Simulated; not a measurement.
# ZnPt: a jump into a vacancy on the Zn sites, part 3 of 3

The task, for ZnPt: relax the cell and find the energy that an atom of Zn needs to jump into a neighbouring vacancy.

DFT PBE, scalar-relativistic, plane waves, PAW. The steps go on from the part before.

### Step 6. The atom set half-way, relaxed in that symmetry

File input.yaml:

```yaml
crystal:
  lattice:
    - [5.7546334924, -5.7546334924, 0.0]
    - [-5.7546334924, -5.7546334924, 0.0]
    - [0.0, 5.7546334924, -7.0506437822]
  atoms:
    - { symbol: Zn, position: [0.125, 0.375, 0.25] }
    - { symbol: Zn, position: [1.0, 0.25, 0.75] }
    - { symbol: Zn, position: [0.875, 0.125, 0.25] }
    - { symbol: Zn, position: [0.625, 0.375, 0.75] }
    - { symbol: Zn, position: [0.625, 0.375, 0.25] }
    - { symbol: Zn, position: [0.375, 0.125, 0.75] }
    - { symbol: Zn, position: [0.375, 0.125, 0.25] }
    - { symbol: Zn, position: [0.125, 0.875, 0.75] }
    - { symbol: Zn, position: [0.125, 0.875, 0.25] }
    - { symbol: Zn, position: [0.875, 0.625, 0.75] }
    - { symbol: Zn, position: [0.875, 0.625, 0.25] }
    - { symbol: Zn, position: [0.625, 0.875, 0.75] }
    - { symbol: Zn, position: [0.625, 0.875, 0.25] }
    - { symbol: Zn, position: [0.375, 0.625, 0.75] }
    - { symbol: Zn, position: [0.375, 0.625, 0.25] }
    - { symbol: Pt, position: [0.25, 0.25, 0.5] }
    - { symbol: Pt, position: [0.25, 0.25, 0.0] }
    - { symbol: Pt, position: [0.0, 0.0, 0.5] }
    - { symbol: Pt, position: [1.0, 1.0, 0.0] }
    - { symbol: Pt, position: [0.75, 0.25, 0.5] }
    - { symbol: Pt, position: [0.75, 0.25, 0.0] }
    - { symbol: Pt, position: [0.5, 0.0, 0.5] }
    - { symbol: Pt, position: [0.5, 0.0, 0.0] }
    - { symbol: Pt, position: [0.25, 0.75, 0.5] }
    - { symbol: Pt, position: [0.25, 0.75, 0.0] }
    - { symbol: Pt, position: [0.0, 0.5, 0.5] }
    - { symbol: Pt, position: [0.0, 0.5, 0.0] }
    - { symbol: Pt, position: [0.75, 0.75, 0.5] }
    - { symbol: Pt, position: [0.75, 0.75, 0.0] }
    - { symbol: Pt, position: [0.5, 0.5, 0.5] }
    - { symbol: Pt, position: [0.5, 0.5, 0.0] }
basis:
  ecutwfc: 420
kpoints:
  mp_grid: { grid: [4, 4, 4] }
hamiltonian:
  xc: pbe
scf:
  occupations: { method: gaussian, width: 0.1 }
output:
  forces: true
  stress: true
  eigenvalues: true
  write_density: true
  write_potential: true
  elf: true
  volumetric_format: npy
relax:
  adjacent_minimum: "off"
  f_tol: 0.02
  max_steps: 60
  escape_saddle: false
```

Command:

```bash
> dft run input.yaml --threads 4 --pin off --max-ram 2560MiB --backend cpu --events-out ev --progress --plain --runs-dir out
```

The log of the run:

```text
Warning: output.stress: scf.convergence.dr2_threshold = 1e-7 eV (the SCF's general default) is looser than the 3.1e-9 eV advised for a printed stress (1e-10 eV for each atom of the cell: 31). What an SCF threshold leaves in a stress goes as its square root, and in the free energy as the threshold itself, and one threshold admits the most on a small cell: of the crystals measured, under no hybrid functional and no lock of the moments, on runs that ended without the residual-converged pass, on stresses that held no estimate of that error, the worst erred by over 100 MPa in a component at 1e-7 eV an atom and by under 5 at 1e-10. Every solve of this run answers to scf.convergence.dr2_threshold, and the tensor of one is reported: a single SCF on the reported geometry and on this run's grids (its basis.xc_grid and basis.ecutrho_ratio typed), with scf.convergence.dr2_threshold at 3.1e-9 eV or tighter, prints it and tightens no other solve. Else set scf.convergence.dr2_threshold to 3.1e-9 eV or tighter. The threshold is an SCF's pass mark: one that does not reach it within its budget of iterations ends unconverged, or closes short of it on a stop that the run arms, and scf.convergence.dr2_threshold's page says what that costs each kind of run
Engine: dft, x86_64-unknown-linux-gnu
Pseudopotentials: kind: paw
Pseudopotential: Zn, paw, valence charge 12, recommended cutoff 420 eV (normal), Zn.paw
Pseudopotential: Pt, paw, valence charge 18, recommended cutoff 420 eV (normal), Pt.paw
Functional definition: PBE
  parameter kappa = 0.804
  parameter beta = 0.06672455060314922
  exchange = pbe_x(kappa = kappa, mu = beta*pi^2/3)
  correlation = pbe_c(beta = beta)
Crystal: 31 atoms, lattice volume = 466.976 Å³
Basis set: ecut = 420 eV, 9099 PW (Γ), exchange–correlation on 120×120×128 points (8 copies of the dense FFT grid, shifted against one another)
Bands: 281, of which v1, the nominal top of the filled ones, is band 234 counted from 1 (233 counted from 0)
Symmetry: 8 space group operations
Space group: Fmmm (ITA 69), of the structure as read, at distance tolerance 7.8e-5 Å
k-points: 18 of 64
Non-local potential: Zn, projectors of the file, l = 0: 2, l = 1: 2, l = 2: 3, l = 3: 1
Non-local potential: Pt, projectors of the file, l = 0: 3, l = 1: 2, l = 2: 2, l = 3: 1
PAW form: soft (Blöchl's): semilocal exchange-correlation on the pseudo side does not see the compensation charge
PAW one-centre angular grid: Zn, 590 points (default); XC on 64 Gauss nodes
PAW one-centre angular grid: Pt, 590 points (default); XC on 64 Gauss nodes
Initial density: superposition of atomic densities (neutral atoms: chi_scale 0, normalization atom), corrected by the library's trained network
Initial wavefunctions: pseudopotential atomic-orbital guess
Functional: x = pbe(κ = 0.804, μ = 0.2195149727645171), c = pbe(β = 0.06672455060314922)
SCF iter   1: F=—  HF=-250168.121404 eV  |F-HF|=—  |Δ(HF+E_count)|=         —  Δρ=4.06e-3  dr2=5.83e-2  ethr=1.77e-3  ⟨swp⟩=5.2  Hψ=18585  notcnv=0  defer=153
preconditioner: auto → Kerker (q_TF=auto, 2.729 Å⁻¹)  [metal: Δε(μ)=0.025 eV  Ē_g=9.899 eV  σ=0.100 eV  W_gap=0.14  n_scr=154 (ndim 8)  ℏωp=31.7 eV  f_vac=0.003  D(μ)=10.54/eV (n_scr^D=60)]
SCF iter   2: F=—  HF=-250168.116528 eV  |F-HF|=—  |Δ(HF+E_count)|=   4.88e-3  Δρ=2.11e-3  dr2=2.00e-2  ethr=1.25e-5  ⟨swp⟩=1.8  Hψ=6425  notcnv=0  defer=217
SCF iter   3: F=—  HF=-250168.113810 eV  |F-HF|=—  |Δ(HF+E_count)|=   2.72e-3  Δρ=5.90e-4  dr2=1.75e-3  ethr=4.27e-6  ⟨swp⟩=2.0  Hψ=7410  notcnv=0  defer=217
SCF iter   4: F=—  HF=-250168.114376 eV  |F-HF|=—  |Δ(HF+E_count)|=   5.66e-4  Δρ=2.98e-4  dr2=4.19e-4  ethr=3.73e-7  ⟨swp⟩=2.0  Hψ=7473  notcnv=0  defer=217
SCF iter   5: F=—  HF=-250168.114272 eV  |F-HF|=—  |Δ(HF+E_count)|=   1.03e-4  Δρ=9.70e-5  dr2=9.74e-5  ethr=8.94e-8  ⟨swp⟩=2.0  Hψ=7425  notcnv=0  defer=217
SCF iter   6: F=-250168.114245 eV  HF=-250168.114252 eV  |F-HF|=7.11e-6  |Δ(HF+E_count)|=   1.99e-5  Δρ=3.02e-5  dr2=9.24e-6  ethr=2.14e-9  ⟨swp⟩=14.2  Hψ=48186  notcnv=0
SCF 1 converged in 6 iterations: F = -250168.114245 eV  dr2 = 9.24e-6
relax step   1: F+E_penalty+E_count = -250168.11424530 eV  Δ(F+E_penalty+E_count) = +0.000e0 eV  max|allowed force component| = 2.076e0 eV/Å  Δτ_max = 0.0000 Å  (6 SCF iters, dr2 threshold 1.00e-5 eV, accepted)
[... 11 lines left out ...]
relax step   2: F+E_penalty+E_count = -250169.00534895 eV  Δ(F+E_penalty+E_count) = -8.911e-1 eV  max|allowed force component| = 4.192e-1 eV/Å  Δτ_max = 0.1381 Å  (6 SCF iters, dr2 threshold 1.00e-4 eV, accepted)
[... 9 lines left out ...]
relax step   3: F+E_penalty+E_count = -250169.08998075 eV  Δ(F+E_penalty+E_count) = -8.463e-2 eV  max|allowed force component| = 8.450e-2 eV/Å  Δτ_max = 0.0553 Å  (7 SCF iters, dr2 threshold 1.10e-5 eV, accepted)
[... 9 lines left out ...]
relax step   4: F+E_penalty+E_count = -250169.09781581 eV  Δ(F+E_penalty+E_count) = -7.835e-3 eV  max|allowed force component| = 5.949e-3 eV/Å  Δτ_max = 0.0209 Å  (7 SCF iters, dr2 threshold 4.46e-7 eV, accepted)
[... 12 lines left out ...]
relax step   5: F+E_penalty+E_count = -250169.09781593 eV  Δ(F+E_penalty+E_count) = -1.239e-7 eV  max|allowed force component| = 5.981e-3 eV/Å  Δτ_max = 0.0000 Å  (6 SCF iters, accepted)
SCF converged after 6 iterations
Free energy (F): -250169.097816 eV
Harris-Foulkes:  -250169.097816 eV  (|F-HF|=2.91e-11)
Internal energy: -250169.046653 eV  (E = F + TS)
E sigma→0 (E₀):  -250169.072235 eV
Entropy (-TS):   -0.051163 eV (-1.650 meV/atom)
Fermi energy:    16.932368 eV
--- Per-component energies (eV) ---
  E_band       = -1863.506868
  E_kinetic    = 12188.298552
  E_local      = -48863.397651  (includes V_loc(G=0)·N_el)
  E_nonlocal   = 12388.558075
  E_hartree    = 19304.200864
  E_xc         = -6258.835163
  E_vxc        = -5641.521142  (∫ρ·V_xc dr)
  E_paw        = -178666.873231  (= ΣΔE_a)
  E_vpaw       = -10543.843485  (= ΣTr[D̂ρ^β])
  E_aug_tail   = -0.002152  (compensation charges beyond the density's cutoff)
  E_ewald      = -60260.995948
  E_smearing   = -0.051163  (= −TS)
  E_closure    = -0.000000  (closes the sum)
  Σ components = -250169.097816   (vs F -250169.097816, Δ=0.00e0)
--- Forces (eV/Å), atoms counted from 1 ---
  atom   1  Zn     0.00000000    -0.00294585    -0.00284828
  atom   2  Zn     0.00000000    -0.00000000     0.00000000
  atom   3  Zn     0.00000000     0.00294585     0.00284828
  atom   4  Zn    -0.00232918    -0.00064532     0.00000000
  atom   5  Zn     0.00000000     0.00113490     0.00000000
  atom   6  Zn     0.00232918     0.00064532     0.00000000
  atom   7  Zn     0.00000000    -0.00113490     0.00000000
  atom   8  Zn     0.00232918    -0.00064532     0.00000000
  atom   9  Zn     0.00000000     0.00113490    -0.00000000
  atom  10  Zn    -0.00232918     0.00064532     0.00000000
  atom  11  Zn     0.00000000    -0.00113490    -0.00000000
  atom  12  Zn     0.00000000     0.00162315     0.00000000
  atom  13  Zn     0.00000000    -0.00294585     0.00284828
  atom  14  Zn     0.00000000    -0.00162315     0.00000000
  atom  15  Zn     0.00000000     0.00294585    -0.00284828
  atom  16  Pt    -0.00284820    -0.00435424     0.00020334
  atom  17  Pt    -0.00004656     0.00000000    -0.00598090
  atom  18  Pt    -0.00004656     0.00000000     0.00598090
  atom  19  Pt    -0.00284820     0.00435424    -0.00020334
  atom  20  Pt     0.00004656     0.00000000     0.00598090
  atom  21  Pt     0.00284820     0.00435424    -0.00020334
  atom  22  Pt     0.00284820     0.00435424     0.00020334
  atom  23  Pt     0.00498755     0.00000000     0.00008030
  atom  24  Pt     0.00498755     0.00000000    -0.00008030
  atom  25  Pt     0.00284820    -0.00435424    -0.00020334
  atom  26  Pt     0.00284820    -0.00435424     0.00020334
  atom  27  Pt     0.00004656     0.00000000    -0.00598090
  atom  28  Pt    -0.00284820     0.00435424     0.00020334
  atom  29  Pt    -0.00498755     0.00000000     0.00008030
  atom  30  Pt    -0.00498755     0.00000000    -0.00008030
  atom  31  Pt    -0.00284820    -0.00435424    -0.00020334
  max |Σ_I F_I| component: 4.34e-19 eV/Å
--- Stress (GPa, compression-positive) ---
       -0.281183       0.000000       0.000000
        0.000000      -1.058638       0.000000
        0.000000       0.000000       0.014372
  P = ⅓ Tr σ = -0.4418 GPa (-4.418 kbar)
--- Band table (eV; the first three rows and the last of 18) ---
  k-point 0: bands = ["-81.1219", "-81.1218", "-81.1200", "-81.1200", "-81.0718", "-81.0717", "-81.0684", "-81.0683", "-80.9718", "-80.9716", "-80.9690", "-80.9689", "-80.9681", "-80.9680", "-80.9653", "-80.9651", "-35.4433", "-35.4409", "-35.3952", "-35.3938", "-35.3894", "-35.3877", "-35.3873", "-35.3835", "-35.3752", "-35.3744", "-35.3617", "-35.3613", "-35.3304", "-35.3293", "-35.3273", "-35.3270", "-35.3268", "-35.3267", "-35.3175", "-35.3158", "-35.3047", "-35.2981", "-35.2979", "-35.2893", "-35.2557", "-35.2548", "-35.2483", "-35.2473", "-35.2407", "-35.2348", "-35.2345", "-35.2335", "-35.2327", "-35.2313", "-35.2128", "-35.2095", "-35.2047", "-35.2019", "-35.2013", "-35.1916", "-35.1755", "-35.1674", "-35.1482", "-35.1461", "-35.1374", "-35.1359", "-35.1128", "-35.1098", "7.0510", "9.3754", "9.3775", "9.3829", "9.3981", "9.4660", "9.4784", "9.5230", "9.5268", "9.5633", "9.5753", "9.6367", "9.6424", "9.6839", "9.6907", "9.7052", "9.7101", "9.7191", "9.7211", "9.8188", "9.8844", "9.8846", "9.9080", "9.9252", "9.9428", "9.9477", "9.9602", "9.9833", "9.9860", "9.9931", "9.9988", "9.9998", "10.0047", "10.0167", "10.0220", "10.0408", "10.0442", "10.0538", "10.0552", "10.0701", "10.0712", "10.0716", "10.0748", "10.0837", "10.1045", "10.1117", "10.1150", "10.1195", "10.1261", "10.1262", "10.1271", "10.1294", "10.1329", "10.1374", "10.1382", "10.1551", "10.1558", "10.1656", "10.1701", "10.2115", "10.2185", "10.2195", "10.2320", "10.2365", "10.3128", "10.3274", "10.3369", "10.3400", "10.3406", "10.3484", "10.3590", "10.3914", "10.3934", "10.4180", "10.4400", "10.4412", "10.4503", "10.4718", "10.4926", "10.5734", "10.5935", "10.6914", "10.7087", "10.8026", "10.8758", "10.9360", "11.1768", "11.4310", "11.7401", "11.7506", "11.7576", "12.1456", "12.2971", "12.3584", "12.3890", "12.6758", "12.9148", "12.9852", "13.0041", "13.0491", "13.0632", "13.1238", "13.1864", "13.2366", "13.2522", "13.2782", "13.2788", "13.3098", "13.3324", "13.3432", "13.4548", "13.5290", "13.6576", "13.6809", "13.7263", "13.8220", "13.8366", "13.8766", "13.8813", "13.8944", "14.0378", "14.0429", "14.2286", "14.2299", "14.2597", "14.3725", "14.4013", "14.4158", "14.4410", "14.4484", "14.5055", "14.5217", "14.5279", "14.5622", "14.5740", "14.6232", "14.6393", "14.6580", "14.7143", "14.7719", "14.7923", "14.7932", "14.8088", "14.8157", "14.8286", "14.8729", "14.8898", "14.8952", "14.9706", "14.9818", "15.0520", "15.0953", "15.1110", "15.1189", "15.3290", "15.4550", "15.5502", "15.5540", "15.5830", "15.5993", "15.6258", "15.7153", "15.8184", "15.8573", "15.9338", "16.0052", "16.1553", "16.1990", "16.2453", "16.4045", "17.1025", "17.2841", "17.3037", "17.3102", "18.2733", "18.3000", "19.8978", "20.0032", "20.1795", "20.1976", "20.2162", "20.2268", "20.3364", "20.4480", "20.5726", "20.6652", "20.6802", "20.7997", "21.3745", "21.4342", "21.8869", "22.1859", "22.3163", "22.3661", "22.7006", "22.7623", "22.7891", "23.0109", "23.1029", "23.1115", "23.1466", "23.2536", "23.2923", "23.3054", "23.3228", "23.3791", "23.3880", "23.4117", "23.6367", "23.7631", "23.9280", "24.1239", "24.7518", "24.7801", "25.7322", "25.8633", "25.9444"]
[... 3 lines left out ...]
--- Relaxed structure (5 steps of the walk, 5 accepted, 0 SCFs on fresh bases) ---
  F+E_penalty+E_count = -250169.09781593 eV   max|allowed force component| = 5.981e-3 eV/Å
  atoms:
    - { symbol: Zn, position: [0.12240153457745964, 0.3724015345774596, 0.25282662126241134] }
    - { symbol: Zn, position: [1.0, 0.25, 0.75] }
    - { symbol: Zn, position: [0.8775984654225403, 0.12759846542254044, 0.24717337873758863] }
    - { symbol: Zn, position: [0.6349176928096762, 0.3711598726469677, 0.75] }
    - { symbol: Zn, position: [0.6333933465685893, 0.38339334656858925, 0.24999999999999997] }
    - { symbol: Zn, position: [0.3650823071903237, 0.1288401273530323, 0.75] }
    - { symbol: Zn, position: [0.36660665343141075, 0.11660665343141073, 0.24999999999999997] }
    - { symbol: Zn, position: [0.1211598726469677, 0.8849176928096762, 0.75] }
    - { symbol: Zn, position: [0.13339334656858937, 0.8833933465685891, 0.24999999999999997] }
    - { symbol: Zn, position: [0.8788401273530322, 0.6150823071903238, 0.75] }
    - { symbol: Zn, position: [0.8666066534314107, 0.6166066534314107, 0.24999999999999997] }
    - { symbol: Zn, position: [0.627332702608514, 0.8773327026085139, 0.75] }
    - { symbol: Zn, position: [0.6195749133150483, 0.8695749133150483, 0.24717337873758863] }
    - { symbol: Zn, position: [0.372667297391486, 0.622667297391486, 0.75] }
    - { symbol: Zn, position: [0.3804250866849517, 0.6304250866849517, 0.25282662126241134] }
    - { symbol: Pt, position: [0.2513595946557836, 0.25375448637816395, 0.5070260193653832] }
    - { symbol: Pt, position: [0.26813891395064576, 0.258121626584024, 0.02626054053466973] }
    - { symbol: Pt, position: [-0.008121626584024016, -0.01813891395064579, 0.4737394594653302] }
    - { symbol: Pt, position: [0.996245513621836, 0.9986404053442163, -0.007026019365383156] }
    - { symbol: Pt, position: [0.7318610860493542, 0.24187837341597596, 0.4737394594653302] }
    - { symbol: Pt, position: [0.7486404053442163, 0.246245513621836, -0.007026019365383156] }
    - { symbol: Pt, position: [0.5056664247095995, 0.003271532987219272, 0.5070260193653832] }
    - { symbol: Pt, position: [0.4997973345994969, -0.0010409833266788377, -0.001243648727181951] }
    - { symbol: Pt, position: [0.25104098332667885, 0.7502026654005032, 0.501243648727182] }
    - { symbol: Pt, position: [0.24672846701278078, 0.7443335752904006, -0.0070260193653831566] }
    - { symbol: Pt, position: [0.003754486378163946, 0.5013595946557836, 0.5070260193653832] }
    - { symbol: Pt, position: [0.008121626584023978, 0.5181389139506457, 0.02626054053466973] }
    - { symbol: Pt, position: [0.753271532987219, 0.7556664247095994, 0.5070260193653832] }
    - { symbol: Pt, position: [0.7489590166733212, 0.7497973345994969, -0.0012436487271819511] }
    - { symbol: Pt, position: [0.5002026654005032, 0.5010409833266789, 0.501243648727182] }
    - { symbol: Pt, position: [0.4943335752904005, 0.4967284670127808, -0.0070260193653831566] }
```

Wall time 3.6 min (4 threads of Intel Xeon at 2.30GHz, shared host); peak memory 2 GiB.

The steps of the relaxation:

| step | E - E(step 1) (eV/cell) | largest force component (eV/Å) |
| --- | --- | --- |
| 1 | 0.0000 | 2.0756 |
| 2 | -0.8911 | 0.4192 |
| 3 | -0.9757 | 0.0845 |
| 4 | -0.9836 | 0.0059 |
| 5 | -0.9836 | 0.0060 |

Step 1 is the start.

Density in a lattice plane of the grid's cell (edges 8.14 and 9.10 Å, at 0.242 of the third edge), which holds Zn and Pt.

Ten even steps from ' ' (0.08 e/Å³) to '@' (38.67 e/Å³):
```
          ....                ..::..        
                                            
                                            
....                                        
@@::                                      ::
::                                        ..
                                            
                                            
          ..::..                  ..        
        ..::::..              ..::::..      
        ..::..                ::::..        
                              ....          
                                            
                                            
                                            
                                            
                                            
                                            
          ..::::                ......      
        ..::::..              ..::::..      
```
Columns run along the first of these edges and rows up along the second, over one cell in 22 and 20 even steps from the bottom left corner. Atoms in the plane (fractional): Zn at (0.00, 0.75), Pt at (0.25, 0.51), Pt at (0.27, 0.03), Pt at (0.73, 0.47), Pt at (0.75, 0.99).

ELF in the same plane.

Values, 12 rows by 10 columns:
```
0.18 0.31 0.45 0.32 0.22 0.21 0.31 0.60 0.39 0.16
0.16 0.22 0.28 0.20 0.19 0.19 0.27 0.29 0.19 0.15
0.00 0.18 0.15 0.17 0.18 0.20 0.18 0.18 0.14 0.18
0.14 0.17 0.20 0.29 0.27 0.21 0.20 0.21 0.26 0.20
0.20 0.17 0.35 0.56 0.29 0.23 0.24 0.30 0.42 0.32
0.14 0.27 0.68 0.67 0.26 0.16 0.26 0.67 0.66 0.25
0.21 0.30 0.55 0.36 0.21 0.22 0.38 0.65 0.40 0.24
0.18 0.28 0.27 0.22 0.18 0.21 0.26 0.30 0.25 0.18
0.21 0.17 0.18 0.18 0.18 0.20 0.19 0.20 0.17 0.18
0.20 0.19 0.26 0.30 0.26 0.22 0.18 0.23 0.26 0.27
0.23 0.25 0.36 0.64 0.34 0.23 0.22 0.33 0.51 0.28
0.15 0.25 0.67 0.67 0.26 0.16 0.26 0.67 0.68 0.27
```
Columns run along the first of these edges and rows up along the second, over one cell in 10 and 12 even steps from the bottom left corner. Atoms in the plane (fractional): Zn at (0.00, 0.75), Pt at (0.25, 0.51), Pt at (0.27, 0.03), Pt at (0.73, 0.47), Pt at (0.75, 0.99).

Both are smooth fields of the valence electrons: close to the nuclei they are not physical.

### Step 7. Results

The summary covers parts 1 to 3. Changes of volume or cell count from the first structure of part 1.

```
                                                               quantity                                                                      value
                                                           relaxed cell  a = 2.877 Å, b = 2.877 Å, c = 3.525 Å, α = 90.00°, β = 90.00°, γ = 90.00°
                                                   space group (0.01 Å)                                                           P4/mmm (No. 123)
                                                                 volume                                                              14.59 Å³/atom
formation energy (elements from runs with the same settings, not shown)                                                              -0.56 eV/atom
                               half-way point above the relaxed vacancy                                                                    0.75 eV
```

What this shows: Relaxation raised the volume by 1.4 %. PBE usually gives cells somewhat too large. The half-way point lies 0.75 eV above the relaxed vacancy, with the atom 0.00 Å off the straight line; that is the barrier if the point is a first-order saddle. A cell of 31 atoms lets the vacancy feel its images, so the value is not converged with size. The runs treat Pt without spin-orbit coupling.
